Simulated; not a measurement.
# GaAs: the cost of one run

Program: an electronic-structure code. Level of theory: DFT PBEsol, scalar-relativistic, plane waves, PAW. These are calculated values, not measurements.

1 further run of the same task is left out (set aside as unsound or not needed).

### Step 1. The structure to begin with

It takes space group P6_3mc (No. 186, hexagonal). The conventional cell has a = 3.989 Å, b = 3.989 Å, c = 6.576 Å, α = 90.00°, β = 90.00°, γ = 120.00°. Ga (site symmetry 3m) has 4 As at 2.45 to 2.46 Å as nearest neighbours. As (site symmetry 3m) is surrounded by 4 Ga at 2.45 to 2.46 Å.

Coordinates:

```xyz
4
Lattice="3.9891 0.0000 0.0000 -1.9945 3.4546 0.0000 0.0000 0.0000 6.5763" Properties=species:S:1:pos:R:3 pbc="T T T"
Ga    0.0000    2.3031    6.5763
Ga    1.9945    1.1515    3.2881
As    0.0000    2.3031    2.4596
As    1.9945    1.1515    5.7478
```

It goes back to an entry of the Materials Project, which need not be the stable form.

It is the result of an earlier relaxation at this level (volume 22.66 Å³/atom; gap on the mesh: 0.43 eV).

### Step 2. Next: the [001] wire, 8 host atoms a period

The wire is cut from the relaxed crystal, periodic along c with vacuum across. Atoms and period relax; energies count from the bulk, -4278.4191 eV an atom.

The cell holds 4 Ga, 4 As: a = 13.000 Å, b = 12.800 Å, c = 6.576 Å, α = 90.00°, β = 90.00°, γ = 90.00°.

### Step 3. Relaxation

Pressure and volume refer to the whole cell with its vacuum; only the period along c may change.

File input.yaml:

```yaml
crystal:
  lattice:
    - [13.0, 0.0, 0.0]
    - [0.0, 12.8, 0.0]
    - [0.0, 0.0, 6.5763360135]
  atoms:
    - { symbol: Ga, position: [0.5, 0.4550176699, 0.9999931745], spin: 0.3 }
    - { symbol: Ga, position: [0.3465739202, 0.3650530097, 0.4999931745], spin: 0.3 }
    - { symbol: Ga, position: [0.6534260798, 0.3650530097, 0.4999931745], spin: 0.3 }
    - { symbol: Ga, position: [0.5, 0.6349469903, 0.4999931745], spin: 0.3 }
    - { symbol: As, position: [0.5, 0.4550176699, 0.3740068255], spin: 0.3 }
    - { symbol: As, position: [0.3465739202, 0.3650530097, 0.8740068255], spin: 0.3 }
    - { symbol: As, position: [0.6534260798, 0.3650530097, 0.8740068255], spin: 0.3 }
    - { symbol: As, position: [0.5, 0.6349469903, 0.8740068255], spin: 0.3 }
basis:
  ecutwfc: 420
kpoints:
  mp_grid: { grid: [1, 1, 5] }
hamiltonian:
  xc: pbesol
scf:
  occupations: { method: gaussian, width: 0.05 }
output:
  forces: true
  stress: true
  eigenvalues: true
  populations: true
  write_density: true
  write_potential: true
  elf: true
  volumetric_format: npy
magnetization:
  spin_polarized: true
relax:
  adjacent_minimum: "off"
  f_tol: 0.02
  max_steps: 45
  cell: { fix: [a, b, alpha, beta, gamma], stress_tol: 0.03 }
```

Started as:

```
$ dft run input.yaml --threads 4 --pin off --max-ram 9216MiB --backend cpu --events-out ev --progress --plain --runs-dir out
```

What time and memory should one allow on 4 threads of Arm Neoverse N1, shared host?

About 24 min, with a peak of 2.2 GiB.
